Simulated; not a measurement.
**Molecular dynamics of YCo$_{4}$B**

input.yaml

```yaml
crystal:
  lattice:
    - [5.259402, 0.0, 0.0]
    - [-2.629701, 4.554775, 0.0]
    - [0.0, 0.0, 7.221724]
  atoms:
    - { symbol: "Y", position: [-0.05533426, -0.00360309, 0.45800194] }
    - { symbol: "Y", position: [0.02215397, 0.05068448, -0.01513324] }
    - { symbol: Co, position: [0.33684333, 0.75047301, 0.01411393] }
    - { symbol: Co, position: [0.57955109, 0.30446926, 0.02223411] }
    - { symbol: Co, position: [0.50215503, -0.03233135, 0.32229795] }
    - { symbol: Co, position: [0.52829358, 0.46779183, 0.24175405] }
    - { symbol: Co, position: [0.00721925, 0.56491544, 0.19163865] }
    - { symbol: Co, position: [-0.0672259, 0.48030281, 0.71018991] }
    - { symbol: Co, position: [0.45010261, 0.54829369, 0.76972568] }
    - { symbol: Co, position: [0.51771164, 0.1277834, 0.63416789] }
    - { symbol: B, position: [0.30372686, 0.61063422, 0.4963801] }
    - { symbol: B, position: [0.70228569, 0.32969916, 0.44446201] }
basis:
  ecutwfc: 420.0
kpoints:
  mp_grid: { grid: [3, 3, 2] }
hamiltonian:
  xc: pbe
scf:
  occupations: { method: fermi_dirac, width: 0.3 }
  lower_state_search: "off"
md:
  timestep: 1
  n_steps: 290
  ensemble: nvt_langevin
  temperature: 2100.0
  initial_velocities: maxwell_boltzmann
  seed: 960779
  friction: 0.005
```

Command:

```bash
$ dft run input.yaml --threads 2 --pin off --max-ram 5120MiB --backend cpu --events-out ev --progress --plain --runs-dir out
```

It goes on from the last frame of an earlier run, with new velocities.

Output, in part (step lines):

```
md step     0: t =     0.00 fs  T =  1925.0 K  F+E_penalty+E_count = -49016.48594813 eV  E_kin = 2.985906 eV  (10 SCF iters)
md step     1: t =     1.00 fs  T =  1945.7 K  F+E_penalty+E_count = -49016.45609063 eV  E_kin = 3.017947 eV  (9 SCF iters)
md step     2: t =     2.00 fs  T =  1882.1 K  F+E_penalty+E_count = -49016.45465214 eV  E_kin = 2.919376 eV  (9 SCF iters)
md step     3: t =     3.00 fs  T =  2041.1 K  F+E_penalty+E_count = -49016.48223365 eV  E_kin = 3.166042 eV  (9 SCF iters)
md step     4: t =     4.00 fs  T =  2022.5 K  F+E_penalty+E_count = -49016.52801898 eV  E_kin = 3.137172 eV  (9 SCF iters)
md step     5: t =     5.00 fs  T =  2080.4 K  F+E_penalty+E_count = -49016.58390524 eV  E_kin = 3.226878 eV  (6 SCF iters)
md step     6: t =     6.00 fs  T =  2017.3 K  F+E_penalty+E_count = -49016.65030357 eV  E_kin = 3.129134 eV  (6 SCF iters)
md step     7: t =     7.00 fs  T =  2181.4 K  F+E_penalty+E_count = -49016.72301913 eV  E_kin = 3.383594 eV  (6 SCF iters)
[... lines left out ...]
md step   289: t =   289.00 fs  T =  2631.7 K  F+E_penalty+E_count = -49018.82248041 eV  E_kin = 4.082111 eV  (6 SCF iters)
md step   290: t =   290.00 fs  T =  2579.8 K  F+E_penalty+E_count = -49018.85508827 eV  E_kin = 4.001616 eV  (9 SCF iters)
```

The steps, from the saved trajectory:

```json
{"time (fs)": "0", "T (K)": "1925", "potential energy less start (eV)": "0.000"}
{"time (fs)": "9", "T (K)": "2257", "potential energy less start (eV)": "-0.400"}
{"time (fs)": "18", "T (K)": "2397", "potential energy less start (eV)": "-0.931"}
{"time (fs)": "27", "T (K)": "2525", "potential energy less start (eV)": "-1.236"}
{"time (fs)": "36", "T (K)": "2877", "potential energy less start (eV)": "-1.539"}
{"time (fs)": "45", "T (K)": "3028", "potential energy less start (eV)": "-1.752"}
{"time (fs)": "54", "T (K)": "3478", "potential energy less start (eV)": "-1.762"}
{"time (fs)": "63", "T (K)": "3387", "potential energy less start (eV)": "-1.436"}
{"time (fs)": "72", "T (K)": "2995", "potential energy less start (eV)": "-1.446"}
{"time (fs)": "81", "T (K)": "2834", "potential energy less start (eV)": "-1.190"}
{"time (fs)": "90", "T (K)": "2522", "potential energy less start (eV)": "-0.776"}
{"time (fs)": "99", "T (K)": "2156", "potential energy less start (eV)": "-0.675"}
{"time (fs)": "108", "T (K)": "2498", "potential energy less start (eV)": "-0.893"}
{"time (fs)": "117", "T (K)": "2170", "potential energy less start (eV)": "-1.041"}
{"time (fs)": "126", "T (K)": "2843", "potential energy less start (eV)": "-1.561"}
{"time (fs)": "135", "T (K)": "3721", "potential energy less start (eV)": "-2.105"}
{"time (fs)": "144", "T (K)": "3648", "potential energy less start (eV)": "-2.337"}
{"time (fs)": "153", "T (K)": "3151", "potential energy less start (eV)": "-1.964"}
{"time (fs)": "162", "T (K)": "2233", "potential energy less start (eV)": "-1.334"}
{"time (fs)": "171", "T (K)": "2389", "potential energy less start (eV)": "-1.261"}
{"time (fs)": "180", "T (K)": "2659", "potential energy less start (eV)": "-1.650"}
{"time (fs)": "189", "T (K)": "3162", "potential energy less start (eV)": "-2.214"}
{"time (fs)": "198", "T (K)": "3027", "potential energy less start (eV)": "-2.401"}
{"time (fs)": "207", "T (K)": "2854", "potential energy less start (eV)": "-2.040"}
{"time (fs)": "216", "T (K)": "2727", "potential energy less start (eV)": "-1.637"}
{"time (fs)": "225", "T (K)": "2367", "potential energy less start (eV)": "-1.488"}
{"time (fs)": "234", "T (K)": "2136", "potential energy less start (eV)": "-1.123"}
{"time (fs)": "243", "T (K)": "1850", "potential energy less start (eV)": "-1.011"}
{"time (fs)": "252", "T (K)": "2078", "potential energy less start (eV)": "-1.170"}
{"time (fs)": "261", "T (K)": "1996", "potential energy less start (eV)": "-1.341"}
{"time (fs)": "270", "T (K)": "2597", "potential energy less start (eV)": "-1.694"}
{"time (fs)": "279", "T (K)": "2772", "potential energy less start (eV)": "-2.043"}
{"time (fs)": "288", "T (K)": "2543", "potential energy less start (eV)": "-2.309"}
```

The run went to its last step. The mean temperature of the second half is 25 % above the set value. A run of 0.29 ps of so small a system gives no equilibrium averages. Spin polarisation was left off. Limits of this set-up: coarse k mesh, magnetic elements without spin.

Mean squared displacements from the first frame to the last, about the centre of mass: Y 0.31 Å², Co 0.33 Å², B 0.36 Å².

Last frame:

```xyz
12
Lattice="5.2594 0.0000 0.0000 -2.6297 4.5548 0.0000 0.0000 0.0000 7.2217" Properties=species:S:1:pos:R:3
Y -0.491 -0.212 3.550
Y -0.469 -0.638 -0.625
Co -0.740 2.902 -0.302
Co 2.683 1.061 -0.389
Co 2.754 -0.217 1.873
Co 1.150 1.735 1.692
Co -1.747 2.522 1.758
Co -1.916 2.271 5.025
Co 0.761 2.001 4.566
Co 2.193 -0.216 4.799
B -0.602 3.076 3.294
B 2.246 1.050 3.094
```

The run took 27 min on 2 threads of AMD EPYC 7B13 (Zen 3), on a shared host, peak memory 0.76 GiB.
